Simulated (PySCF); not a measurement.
# A diatomic session: GeTe

What are the lowest state that PBE0 finds, the bond length, vibrational wavenumber and bond energy of GeTe, and how much do these hang on the method?

Method: Ge def2-TZVPPD, Te def2-TZVPPD with ECP28, scalar-relativistic core potentials; program: PySCF 2.14.0.

## (1) The job

A driver script around PySCF takes these settings:

| Item | Value |
| --- | --- |
| atoms | Ge, Te |
| charge | 0 |
| basis | Ge def2-TZVPPD, Te def2-TZVPPD with ECP28 |
| Hamiltonian | scalar-relativistic core potentials |
| basis functions | 113 |
| electrons treated | 56 |
| masses in u | 73.9212, 129.9062 |
| levels | PBE0, PBE, r²SCAN, B97-3, revPBE, TPSSh, r²SCAN0, M06, ωB97X, HF, MP2, SCS-MP2, CCSD, CCSD(T) |
| grid | 80 radial by 434 angular points |
| occupations | held fixed by the projection of orbital angular momentum |
| dissociation limit | Ge + Te, each in its ground configuration |
| starting distance in angstrom | 2.480 |
| values of 2S to try | 0, 2, 4 |

Launch:

```
> OMP_NUM_THREADS=2 python dia.py task.json out
```

Further steps of the session: First curve: PBE0; Higher solutions at PBE0; PBE; r²SCAN (meta-GGA); B97-3 (global hybrid GGA); revPBE (GGA); TPSSh (hybrid meta-GGA); r²SCAN0; M06 (hybrid meta-GGA); ωB97X; RHF (mean field); Correlated methods on the Hartree–Fock reference.

Before running it: what results should come out? Wanted: for each run, Re; ωe; De; μ.

The runs gave:

Lowest PBE0 solution found, without spin–orbit coupling: ¹Σ⁺ (singlet), closed shell. State 2 has its PBE0 minimum 1.90 eV higher. State 3 has its PBE0 minimum 4.04 eV higher. The other levels ran on the lowest alone.

| level | Re (Å) | ωe (cm⁻¹) | De (eV) | μ (D) |
| --- | --- | --- | --- | --- |
| RHF | 2.325 | 354 | 2.14 | -1.85 |
| RHF-MP2 | 2.333 | 338 | 4.56 | n/a |
| RHF-SCS-MP2 | 2.338 | 337 | 4.37 | n/a |
| RHF-CCSD | 2.332 | 342 | 4.02 | n/a |
| RHF-CCSD(T) | 2.351 | 325 | 4.37 | n/a |
| PBE | 2.367 | 315 | 4.74 | -1.11 |
| revPBE | 2.375 | 312 | 4.46 | -1.16 |
| r²SCAN | 2.342 | 330 | 4.50 | -1.04 |
| TPSSh | 2.345 | 328 | 4.52 | -1.17 |
| PBE0 | 2.337 | 335 | 4.40 | -1.24 |
| r²SCAN0 | 2.324 | 343 | 4.22 | -1.19 |
| B97-3 | 2.350 | 330 | 4.35 | -1.29 |
| M06 | 2.353 | 328 | 4.73 | -1.02 |
| ωB97X | 2.315 | 353 | 4.51 | -1.30 |
| measured | 2.340165 | 323.9 | n/a | n/a |

De is counted to Ge + Te in their ground configurations. A positive dipole means Ge(−)Te(+).

Measured values: Huber and Herzberg, Constants of Diatomic Molecules, 1979.

Differences from the measured constants:

| level | Re (mÅ) | ωe (%) |
| --- | --- | --- |
| RHF | -15 | +9.2 |
| RHF-MP2 | -8 | +4.4 |
| RHF-SCS-MP2 | -2 | +4.0 |
| RHF-CCSD | -8 | +5.6 |
| RHF-CCSD(T) | +11 | +0.4 |
| PBE | +26 | -2.8 |
| revPBE | +35 | -3.8 |
| r²SCAN | +2 | +1.8 |
| TPSSh | +5 | +1.2 |
| PBE0 | -3 | +3.4 |
| r²SCAN0 | -16 | +5.9 |
| B97-3 | +9 | +1.9 |
| M06 | +13 | +1.2 |
| ωB97X | -25 | +8.9 |

Judged by the measured constants: best bond length RHF-SCS-MP2 and r²SCAN (2 mÅ off), worst revPBE (+35 mÅ); best wavenumber RHF-CCSD(T) (+0.4 %), worst RHF (+9.2 %). Hartree–Fock makes the bond too short and too stiff against this reference, as it mostly does. PBE gives a bond that is too long and too soft, as GGAs tend to. Among the levels with a De in the table, it runs from 2.14 eV (RHF) to 4.74 eV (PBE).

Correlated steps freeze 13 core orbitals. These are scalar-relativistic numbers at best; spin–orbit coupling would shift them, the dissociation energy most. T1 is 0.019 near the minimum (highest on the curve 0.037), which may point to more than one leading configuration.

**Sources of the measured values.**

Huber and Herzberg, Constants of Diatomic Molecules, 1979 reports, for the gas: bond length Re 2.34016 Å; harmonic wavenumber ωe 323.9 cm⁻¹.
